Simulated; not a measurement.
# Cr3C2: one candidate structure, part 3 of 4

Aim: relax Cr3C2 from this start, structure listed in a database for this formula (Cmcm, No. 63), and see where it ends.

DFT PBE, scalar-relativistic, plane waves, PAW. Earlier steps stand in the parts before.

### 4 Full relaxation

File input.yaml:

```yaml
crystal:
  lattice:
    - [1.405492657, -4.606774577, 0.0]
    - [1.405492657, 4.606774577, 0.0]
    - [0.0, 0.0, 6.9000727677]
  atoms:
    - { symbol: Cr, position: [0.5991703988, 0.4008296012, 0.25] }
    - { symbol: Cr, position: [0.8573678891, 0.1426321109, 0.4292863744] }
    - { symbol: Cr, position: [0.4008296012, 0.5991703988, 0.75] }
    - { symbol: Cr, position: [0.1426321109, 0.8573678891, 0.5707136256] }
    - { symbol: Cr, position: [0.8573678891, 0.1426321109, 0.0707136256] }
    - { symbol: Cr, position: [0.1426321109, 0.8573678891, 0.9292863744] }
    - { symbol: C, position: [0.2463129847, 0.7536870153, 0.25] }
    - { symbol: C, position: [0.7536870153, 0.2463129847, 0.75] }
    - { symbol: C, position: [0.5, 0.5, 0.5] }
    - { symbol: C, position: [0.5, 0.5, 0.0] }
basis:
  ecutwfc: 420
kpoints:
  mp_grid: { grid: [14, 14, 6] }
hamiltonian:
  xc: pbe
scf:
  occupations: { method: gaussian, width: 0.1 }
output:
  forces: true
  stress: true
  eigenvalues: true
relax:
  adjacent_minimum: "off"
  f_tol: 0.01
  max_steps: 80
  cell: { stress_tol: 0.05 }
```

Run with:

```sh
$ dft run input.yaml --threads 4 --pin off --max-ram 10240MiB --backend cpu --events-out ev --progress --plain --runs-dir out
```

The program printed:

```text
Warning: RAYON_NUM_THREADS=4 ignored (pool sized by the plan → 4); use --threads N
Engine: dft, x86_64-unknown-linux-gnu
Pseudopotentials: kind: paw
Pseudopotential: Cr, paw, valence charge 14, recommended cutoff 420 eV (normal), Cr.paw
Pseudopotential: C, paw, valence charge 4, recommended cutoff 420 eV (normal), C.paw
Functional definition: PBE
  parameter kappa = 0.804
  parameter beta = 0.06672455060314922
  exchange = pbe_x(kappa = kappa, mu = beta*pi^2/3)
  correlation = pbe_c(beta = beta)
Crystal: 10 atoms, lattice volume = 89.353 Å³
Basis set: ecut = 420 eV, 1745 PW (Γ), exchange–correlation on 72×72×96 points (8 copies of the dense FFT grid, shifted against one another)
Bands: 60, of which v1, the nominal top of the filled ones, is band 50 counted from 1 (49 counted from 0)
Symmetry: 8 space group operations
Space group: Cmcm (ITA 63), of the structure as read, at distance tolerance 4.5e-5 Å
k-points: 228 of 1176
Non-local potential: Cr, projectors of the file, l = 0: 3, l = 1: 2, l = 2: 3, l = 3: 1
Non-local potential: C, projectors of the file, l = 0: 2, l = 1: 2, l = 2: 1
PAW form: soft (Blöchl's): semilocal exchange-correlation on the pseudo side does not see the compensation charge
PAW one-centre angular grid: Cr, 590 points (default); XC on 64 Gauss nodes
PAW one-centre angular grid: C, 110 points (default); XC on 64 Gauss nodes
Initial density: superposition of atomic densities (neutral atoms: chi_scale 0, normalization atom), corrected by the library's trained network
Initial wavefunctions: pseudopotential atomic-orbital guess
Functional: x = pbe(κ = 0.804, μ = 0.2195149727645171), c = pbe(β = 0.06672455060314922)
SCF iter   1: F=—  HF=-21271.156691 eV  |F-HF|=—  |Δ(HF+E_count)|=         —  Δρ=9.65e-3  dr2=9.18e-2  ethr=1.77e-3  ⟨swp⟩=4.7  Hψ=44693  notcnv=0
preconditioner: auto → Kerker (q_TF=auto, 2.780 Å⁻¹)  [metal: Δε(μ)=0.002 eV  Ē_g=5.639 eV  σ=0.100 eV  W_gap=0.01  n_scr=30 (ndim 8)  ℏωp=28.3 eV  f_vac=0.000  D(μ)=7.55/eV (n_scr^D=88)]
SCF iter   2: F=—  HF=-21271.151663 eV  |F-HF|=—  |Δ(HF+E_count)|=   5.03e-3  Δρ=3.39e-3  dr2=1.02e-2  ethr=9.18e-5  ⟨swp⟩=1.0  Hψ=15734  notcnv=0  defer=1
SCF iter   3: F=—  HF=-21271.151846 eV  |F-HF|=—  |Δ(HF+E_count)|=   1.84e-4  Δρ=9.74e-4  dr2=8.59e-4  ethr=1.02e-5  ⟨swp⟩=1.9  Hψ=14153  notcnv=0  defer=1
SCF iter   4: F=—  HF=-21271.151874 eV  |F-HF|=—  |Δ(HF+E_count)|=   2.81e-5  Δρ=3.56e-4  dr2=1.13e-4  ethr=8.59e-7  ⟨swp⟩=2.0  Hψ=18278  notcnv=0  defer=1
SCF iter   5: F=—  HF=-21271.151857 eV  |F-HF|=—  |Δ(HF+E_count)|=   1.74e-5  Δρ=1.34e-4  dr2=1.85e-5  ethr=1.13e-7  ⟨swp⟩=2.0  Hψ=18490  notcnv=0  defer=1
SCF iter   6: F=—  HF=-21271.151862 eV  |F-HF|=—  |Δ(HF+E_count)|=   4.99e-6  Δρ=4.84e-5  dr2=2.87e-6  ethr=1.85e-8  ⟨swp⟩=2.0  Hψ=18324  notcnv=0  defer=1
SCF iter   7: F=—  HF=-21271.151862 eV  |F-HF|=—  |Δ(HF+E_count)|=   1.86e-7  Δρ=1.77e-5  dr2=3.76e-7  ethr=2.87e-9  ⟨swp⟩=2.0  Hψ=15695  notcnv=0  defer=1
SCF iter   8: F=-21271.151862 eV  HF=-21271.151862 eV  |F-HF|=6.72e-9  |Δ(HF+E_count)|=   5.20e-8  Δρ=3.52e-6  dr2=9.86e-9  ethr=1.00e-10  ⟨swp⟩=8.0  Hψ=46552  notcnv=0
SCF 1 converged in 8 iterations: F = -21271.151862 eV  dr2 = 9.86e-9
relax step   1: F+E_penalty+E_count = -21271.15186170 eV  Δ(F+E_penalty+E_count) = +0.000e0 eV  max|allowed force component| = 9.059e-2 eV/Å  Δτ_max = 0.0000 Å  P = +0.129 GPa  Ω = 89.353 Å³  (8 SCF iters, dr2 threshold 1.00e-7 eV, accepted)
Crystal: 10 atoms, lattice volume = 89.375 Å³
Initial density: handed on by an earlier stage of this run
Initial wavefunctions: those handed on with the density
iter 1 solved again at ethr=2.98e-7 eV; its pass at ethr=3.10e-3 eV (dr2=2.98e-4 eV) is discarded
SCF iter   1: F=—  HF=-21271.152778 eV  |F-HF|=—  |Δ(HF+E_count)|=         —  Δρ=5.67e-4  dr2=2.74e-4  ethr=2.98e-7  ⟨swp⟩=2.0  Hψ=54317  notcnv=0
preconditioner: auto → Kerker (q_TF=auto, 2.780 Å⁻¹)  [metal: Δε(μ)=0.001 eV  Ē_g=5.638 eV  σ=0.100 eV  W_gap=0.00  n_scr=30 (ndim 8)  ℏωp=28.3 eV  f_vac=0.000  D(μ)=7.56/eV (n_scr^D=88)]
SCF iter   2: F=—  HF=-21271.152734 eV  |F-HF|=—  |Δ(HF+E_count)|=   4.41e-5  Δρ=2.73e-4  dr2=7.22e-5  ethr=2.74e-7  ⟨swp⟩=2.2  Hψ=16943  notcnv=0
SCF iter   3: F=—  HF=-21271.152716 eV  |F-HF|=—  |Δ(HF+E_count)|=   1.81e-5  Δρ=1.02e-4  dr2=1.51e-5  ethr=7.22e-8  ⟨swp⟩=2.0  Hψ=18685  notcnv=0
SCF iter   4: F=—  HF=-21271.152713 eV  |F-HF|=—  |Δ(HF+E_count)|=   3.51e-6  Δρ=3.89e-5  dr2=2.22e-6  ethr=1.51e-8  ⟨swp⟩=2.0  Hψ=19054  notcnv=0
iter 5 did not close the SCF: its close was put off for the readings that it lacked (scf_convergence_deferred on its scf_iter line)
SCF iter   5: F=-21271.152712 eV  HF=-21271.152712 eV  |F-HF|=1.03e-7  |Δ(HF+E_count)|=   5.91e-7  Δρ=1.25e-5  dr2=1.57e-7  ethr=2.22e-9  ⟨swp⟩=2.0  Hψ=19277  notcnv=0
SCF iter   6: F=-21271.152712 eV  HF=-21271.152712 eV  |F-HF|=2.14e-8  |Δ(HF+E_count)|=   2.69e-8  Δρ=4.72e-6  dr2=2.48e-8  ethr=1.57e-10  ⟨swp⟩=2.0  Hψ=40708  notcnv=0
SCF 2 converged in 6 iterations: F = -21271.152712 eV  dr2 = 2.48e-8
relax step   2: F+E_penalty+E_count = -21271.15271210 eV  Δ(F+E_penalty+E_count) = -8.504e-4 eV  max|allowed force component| = 5.401e-2 eV/Å  Δτ_max = 0.0018 Å  P = +0.057 GPa  Ω = 89.375 Å³  energy of the carried Pulay correction = -4.471e-5 eV  (6 SCF iters, dr2 threshold 6.50e-7 eV, accepted)
Crystal: 10 atoms, lattice volume = 89.410 Å³
iter 1 solved again at ethr=3.62e-7 eV; its pass at ethr=3.10e-3 eV (dr2=3.62e-4 eV) is discarded
SCF iter   1: F=—  HF=-21271.153072 eV  |F-HF|=—  |Δ(HF+E_count)|=         —  Δρ=5.78e-4  dr2=3.34e-4  ethr=3.62e-7  ⟨swp⟩=2.0  Hψ=48968  notcnv=0
preconditioner: auto → Kerker (q_TF=auto, 2.780 Å⁻¹)  [metal: Δε(μ)=0.004 eV  Ē_g=5.637 eV  σ=0.100 eV  W_gap=0.02  n_scr=30 (ndim 8)  ℏωp=28.3 eV  f_vac=0.000  D(μ)=7.53/eV (n_scr^D=88)]
SCF iter   2: F=—  HF=-21271.153019 eV  |F-HF|=—  |Δ(HF+E_count)|=   5.34e-5  Δρ=2.70e-4  dr2=8.38e-5  ethr=3.34e-7  ⟨swp⟩=2.2  Hψ=16860  notcnv=0
SCF iter   3: F=—  HF=-21271.153012 eV  |F-HF|=—  |Δ(HF+E_count)|=   6.45e-6  Δρ=1.02e-4  dr2=1.62e-5  ethr=8.38e-8  ⟨swp⟩=2.1  Hψ=18527  notcnv=0
SCF iter   4: F=—  HF=-21271.153009 eV  |F-HF|=—  |Δ(HF+E_count)|=   3.55e-6  Δρ=3.54e-5  dr2=1.66e-6  ethr=1.62e-8  ⟨swp⟩=2.0  Hψ=19369  notcnv=0
iter 5 did not close the SCF: its close was put off for the readings that it lacked (scf_convergence_deferred on its scf_iter line)
SCF iter   5: F=-21271.153008 eV  HF=-21271.153008 eV  |F-HF|=1.38e-7  |Δ(HF+E_count)|=   4.15e-7  Δρ=1.14e-5  dr2=1.77e-7  ethr=1.66e-9  ⟨swp⟩=2.0  Hψ=19433  notcnv=0
SCF iter   6: F=-21271.153008 eV  HF=-21271.153008 eV  |F-HF|=1.49e-8  |Δ(HF+E_count)|=   2.42e-8  Δρ=4.24e-6  dr2=1.84e-8  ethr=1.77e-10  ⟨swp⟩=2.1  Hψ=43188  notcnv=0
SCF 3 converged in 6 iterations: F = -21271.153008 eV  dr2 = 1.84e-8
relax step   3: F+E_penalty+E_count = -21271.15300832 eV  Δ(F+E_penalty+E_count) = -2.962e-4 eV  max|allowed force component| = 1.791e-2 eV/Å  Δτ_max = 0.0024 Å  P = -0.027 GPa  Ω = 89.410 Å³  energy of the carried Pulay correction = -1.157e-4 eV  (6 SCF iters, dr2 threshold 1.82e-7 eV, accepted)
[... 11 lines left out ...]
relax step   4: F+E_penalty+E_count = -21271.15284312 eV  Δ(F+E_penalty+E_count) = +1.652e-4 eV  max|allowed force component| = 2.273e-2 eV/Å  Δτ_max = 0.0038 Å  P = +0.104 GPa  Ω = 89.401 Å³  energy of the carried Pulay correction = -9.784e-5 eV  (7 SCF iters, dr2 threshold 2.01e-8 eV, rejected (line search))
[... 12 lines left out ...]
relax step   5: F+E_penalty+E_count = -21271.15305932 eV  Δ(F+E_penalty+E_count) = -5.100e-5 eV  max|allowed force component| = 1.508e-3 eV/Å  Δτ_max = 0.0011 Å  P = -0.002 GPa  Ω = 89.412 Å³  energy of the carried Pulay correction = -1.206e-4 eV  (8 SCF iters, accepted)
Initial wavefunctions: pseudopotential atomic-orbital guess (no wavefunctions were taken with the density)
iter 1 solved again at ethr=9.64e-8 eV; its pass at ethr=3.10e-3 eV (dr2=9.64e-5 eV) is discarded
SCF iter   1: F=—  HF=-21271.153158 eV  |F-HF|=—  |Δ(HF+E_count)|=         —  Δρ=4.89e-5  dr2=4.78e-8  ethr=9.64e-8  ⟨swp⟩=3.3  Hψ=79108  notcnv=0
preconditioner: auto → Kerker (q_TF=auto, 2.780 Å⁻¹)  [metal: Δε(μ)=0.003 eV  Ē_g=5.638 eV  σ=0.100 eV  W_gap=0.02  n_scr=30 (ndim 8)  ℏωp=28.3 eV  f_vac=0.000  D(μ)=7.51/eV (n_scr^D=88)]
SCF iter   2: F=—  HF=-21271.153179 eV  |F-HF|=—  |Δ(HF+E_count)|=   2.12e-5  Δρ=2.49e-5  dr2=1.28e-8  ethr=4.78e-11  ⟨swp⟩=2.9  Hψ=24853  notcnv=0
SCF iter   3: F=—  HF=-21271.153180 eV  |F-HF|=—  |Δ(HF+E_count)|=   1.09e-6  Δρ=1.64e-6  dr2=1.71e-9  ethr=1.28e-11  ⟨swp⟩=2.0  Hψ=17901  notcnv=0
iter 4 did not close the SCF: its close was put off for the readings that it lacked (scf_convergence_deferred on its scf_iter line)
SCF iter   4: F=-21271.153180 eV  HF=-21271.153180 eV  |F-HF|=4.00e-11  |Δ(HF+E_count)|=  5.42e-10  Δρ=3.50e-7  dr2=7.65e-11  ethr=1.71e-12  ⟨swp⟩=2.0  Hψ=18765  notcnv=0
iter 5 did not close the SCF: its close was put off for the readings that it lacked (scf_convergence_deferred on its scf_iter line)
SCF iter   5: F=-21271.153180 eV  HF=-21271.153180 eV  |F-HF|=7.28e-12  |Δ(HF+E_count)|=  7.28e-12  Δρ=1.35e-7  dr2=9.38e-12  ethr=1.00e-12  ⟨swp⟩=1.0  Hψ=13680  notcnv=0
iter 6 did not close the SCF: its close was put off for the readings that it lacked (scf_convergence_deferred on its scf_iter line)
SCF iter   6: F=-21271.153180 eV  HF=-21271.153180 eV  |F-HF|=3.64e-12  |Δ(HF+E_count)|=  3.64e-12  Δρ=2.67e-8  dr2=4.99e-13  ethr=1.00e-12  ⟨swp⟩=1.0  Hψ=13680  notcnv=0
iter 7 did not close the SCF: its close was put off for the readings that it lacked (scf_convergence_deferred on its scf_iter line)
SCF iter   7: F=-21271.153180 eV  HF=-21271.153180 eV  |F-HF|=7.28e-12  |Δ(HF+E_count)|=    0.00e0  Δρ=8.71e-9  dr2=7.85e-14  ethr=1.00e-12  ⟨swp⟩=1.0  Hψ=13680  notcnv=0
SCF iter   8: F=-21271.153180 eV  HF=-21271.153180 eV  |F-HF|=3.64e-12  |Δ(HF+E_count)|=  3.64e-12  Δρ=3.54e-9  dr2=1.35e-14  ethr=1.00e-12  ⟨swp⟩=1.9  Hψ=28934  notcnv=0
SCF 6 converged in 8 iterations: F = -21271.153180 eV  dr2 = 1.35e-14
relax step   6: F+E_penalty+E_count = -21271.15317997 eV  Δ(F+E_penalty+E_count) = -1.207e-4 eV  max|allowed force component| = 1.493e-3 eV/Å  Δτ_max = 0.0000 Å  P = -0.001 GPa  Ω = 89.412 Å³  stress off target by 2.17e-2 GPa  SCF on the basis re-selected at this cell (its energy is not comparable with the rows above)  (8 SCF iters)
basis re-selected at this cell: Δ(F+E_penalty+E_count) = -1.207e-4 eV, ΔP = +0.001 GPa vs the last step (what re-selecting the basis moved, of the pressure what is left beyond the Pulay correction that the steps carried, after the strain that the cell walked since its last selection, with what the two solves' SCF thresholds leave and, on support functions, any second-order correction that the steps lacked; it is no measure of the basis error at this ecutwfc). This SCF's stress stands 2.17e-2 GPa from its target on what of the cell is left free (relax.cell.stress_tol is 5.00e-2 GPa) and its largest allowed force component is 1.49e-3 eV/Å (relax.f_tol is 1.00e-2 eV/Å): within both
SCF converged after 8 iterations
Free energy (F): -21271.153180 eV
Harris-Foulkes:  -21271.153180 eV  (|F-HF|=3.64e-12)
Internal energy: -21271.115637 eV  (E = F + TS)
E sigma→0 (E₀):  -21271.134409 eV
Entropy (-TS):   -0.037543 eV (-3.754 meV/atom)
Fermi energy:    18.801171 eV
--- Per-component energies (eV) ---
  E_band       = -792.171735
  E_kinetic    = 2425.464710
  E_local      = -7643.889416  (includes V_loc(G=0)·N_el)
  E_nonlocal   = 576.654788
  E_hartree    = 3313.311440
  E_xc         = -1037.909742
  E_vxc        = -1317.997704  (∫ρ·V_xc dr)
  E_paw        = -7564.069303  (= ΣΔE_a)
  E_vpaw       = -1459.029139  (= ΣTr[D̂ρ^β])
  E_aug_tail   = 0.002151  (compensation charges beyond the density's cutoff)
  E_ewald      = -11340.680264
  E_smearing   = -0.037543  (= −TS)
  E_closure    = -0.000000  (closes the sum)
  Σ components = -21271.153180   (vs F -21271.153180, Δ=0.00e0)
--- Forces (eV/Å), atoms counted from 1 ---
  atom   1  Cr    -0.00000000    -0.00028050    -0.00000000
  atom   2  Cr     0.00000000    -0.00044348    -0.00095147
  atom   3  Cr    -0.00000000     0.00028050     0.00000000
  atom   4  Cr    -0.00000000     0.00044348     0.00095147
  atom   5  Cr    -0.00000000    -0.00044348     0.00095147
  atom   6  Cr     0.00000000     0.00044348    -0.00095147
  atom   7  C      0.00000000     0.00149325    -0.00000000
  atom   8  C      0.00000000    -0.00149325     0.00000000
  atom   9  C      0.00000000     0.00000000    -0.00000000
  atom  10  C     -0.00000000     0.00000000     0.00000000
  max |Σ_I F_I| component: 3.47e-18 eV/Å
--- Stress (GPa, compression-positive) ---
        0.014080       0.000000      -0.000000
        0.000000       0.003294      -0.000000
       -0.000000      -0.000000      -0.021735
  P = ⅓ Tr σ = -0.0015 GPa (-0.015 kbar)
--- Band table (eV; the first three rows and the last of 228) ---
  k-point 0: bands = ["-53.3001", "-53.2404", "-53.2251", "-53.1822", "-53.1486", "-53.1313", "-24.9757", "-24.8762", "-24.8645", "-24.7970", "-24.6759", "-24.6526", "-24.6043", "-24.5656", "-24.5611", "-24.5453", "-24.5105", "-24.4971", "-24.4880", "-24.3853", "-24.3561", "-24.3511", "-24.3066", "-24.1951", "4.6416", "6.5333", "6.5789", "7.8331", "11.4096", "12.8128", "13.0444", "13.0966", "13.6871", "14.0271", "14.3706", "14.5079", "14.5159", "14.8418", "15.2424", "15.8221", "16.4029", "16.5250", "16.7903", "17.0934", "17.2918", "17.6068", "17.6148", "17.8427", "18.1737", "18.4034", "18.5083", "18.7049", "19.2056", "19.4733", "19.4811", "19.5322", "19.6322", "19.9494", "20.1158", "20.1257"]
  k-point 1: bands = ["-53.2973", "-53.2486", "-53.2191", "-53.1848", "-53.1465", "-53.1316", "-24.9777", "-24.9198", "-24.8217", "-24.8058", "-24.6660", "-24.6534", "-24.6018", "-24.5652", "-24.5442", "-24.5414", "-24.5200", "-24.5005", "-24.4793", "-24.3885", "-24.3551", "-24.3509", "-24.3101", "-24.2066", "4.7122", "6.1036", "6.9616", "7.8013", "11.5057", "12.8447", "12.9162", "13.1603", "13.5749", "13.9388", "14.4668", "14.5225", "14.5493", "14.7811", "15.3212", "15.7995", "16.4188", "16.4437", "16.8049", "17.1016", "17.3148", "17.6188", "17.6235", "17.8172", "18.2294", "18.4380", "18.4988", "18.7120", "19.2507", "19.3976", "19.5003", "19.5091", "19.6961", "20.0380", "20.0416", "20.0431"]
  k-point 2: bands = ["-53.2893", "-53.2628", "-53.2098", "-53.1914", "-53.1415", "-53.1331", "-24.9809", "-24.9567", "-24.8112", "-24.7975", "-24.6690", "-24.6291", "-24.5949", "-24.5742", "-24.5327", "-24.5182", "-24.5123", "-24.5096", "-24.4677", "-24.4080", "-24.3530", "-24.3506", "-24.3052", "-24.2372", "4.9179", "5.6495", "7.2906", "7.7042", "11.7743", "12.5803", "12.9525", "13.3183", "13.3603", "13.7385", "14.5460", "14.6185", "14.6401", "14.6785", "15.4729", "15.7318", "16.3174", "16.3740", "16.8885", "17.0798", "17.3771", "17.5881", "17.6485", "17.7570", "18.3992", "18.5184", "18.5357", "18.7111", "19.2276", "19.3780", "19.3781", "19.5757", "19.8245", "19.8703", "19.8836", "20.2035"]
  k-point 227: bands = ["-53.2620", "-53.2620", "-53.2146", "-53.2146", "-53.1374", "-53.1374", "-24.9702", "-24.9702", "-24.7650", "-24.7650", "-24.6084", "-24.6084", "-24.6002", "-24.6002", "-24.5880", "-24.5880", "-24.4982", "-24.4982", "-24.4524", "-24.4524", "-24.3506", "-24.3506", "-24.2722", "-24.2722", "6.1784", "6.1784", "6.4875", "6.4875", "11.5113", "11.5113", "13.2443", "13.2443", "14.3386", "14.3386", "14.3417", "14.3417", "14.9901", "14.9901", "15.4546", "15.4546", "16.1742", "16.1742", "16.8560", "16.8560", "17.4946", "17.4946", "17.5599", "17.5599", "18.7885", "18.7885", "19.0446", "19.0446", "19.3876", "19.3876", "19.3914", "19.3914", "19.6309", "19.6309", "19.7802", "19.7802"]
--- Relaxed structure (5 steps of the walk, 4 accepted, 1 SCFs on fresh bases) ---
  F+E_penalty+E_count = -21271.15317997 eV   max|allowed force component| = 1.493e-3 eV/Å   (the final SCF, on the basis selected at the relaxed cell)
  cell:  # Å, volume = 89.4121 Å³
    - [1.4076991776775916, -4.602458267237484, -1.2479307290907152e-19]
    - [1.4076991776775916, 4.602458267237484, -1.2479307290907113e-19]
    - [-6.126544167192214e-19, 2.9725175001827147e-34, 6.900276758918583]
  atoms:
    - { symbol: Cr, position: [0.5995782982757214, 0.4004217017242786, 0.25] }
    - { symbol: Cr, position: [0.8572397592153238, 0.14276024078467603, 0.42978575289547677] }
    - { symbol: Cr, position: [0.4004217017242786, 0.5995782982757214, 0.7500000000000001] }
    - { symbol: Cr, position: [0.14276024078467603, 0.8572397592153238, 0.5702142471045234] }
    - { symbol: Cr, position: [0.8572397592153238, 0.14276024078467603, 0.07021424710452324] }
    - { symbol: Cr, position: [0.14276024078467603, 0.8572397592153238, 0.9297857528954767] }
    - { symbol: C, position: [0.245944801854852, 0.754055198145148, 0.25] }
    - { symbol: C, position: [0.754055198145148, 0.245944801854852, 0.7500000000000001] }
    - { symbol: C, position: [0.5, 0.5, 0.5] }
    - { symbol: C, position: [0.5, 0.5, -3.009265538105056e-36] }
```

Run time: 60 s. Hardware: 4 threads of Intel Xeon 6975P-C (Granite Rapids), shared host; peak memory 1.2 GiB.

Relaxation path:

| step | E - E(step 1) (eV/cell) | largest force component (eV/Å) | pressure (GPa) | volume (Å³) |
| --- | --- | --- | --- | --- |
| 1 | 0.0000 | 0.0906 | 0.13 | 89.35 |
| 2 | -0.0009 | 0.0540 | 0.06 | 89.37 |
| 3 | -0.0011 | 0.0179 | -0.03 | 89.41 |
| 4 | -0.0010 | 0.0227 | 0.10 | 89.40 |
| 5 | -0.0012 | 0.0015 | 0.00 | 89.41 |
| 6 | -0.0013 | 0.0015 | 0.00 | 89.41 |

Step 1 is the start. Step 6 repeats the geometry before it on a plane-wave basis chosen anew for that cell, so its energy need not be comparable with the rows above. Step 4 was tried and not accepted.

Lengths and angles in the start's conventional setting:

|  | before | after | change |
| --- | --- | --- | --- |
| a (Å) | 2.811 | 2.815 | +0.2 % |
| b (Å) | 9.214 | 9.205 | -0.1 % |
| c (Å) | 6.900 | 6.900 | 0.0 % |
| volume (Å³/atom) | 8.94 | 8.94 | +0.1 % |
| shortest distance (Å) | 1.952 | 1.949 | -0.2 % |
| space group (0.01 Å) | Cmcm | Cmcm | same |

Forces and stress were held to the start's 8 operations: a distortion of lower symmetry was not tested.

(Part 3 of 4 ends here.)
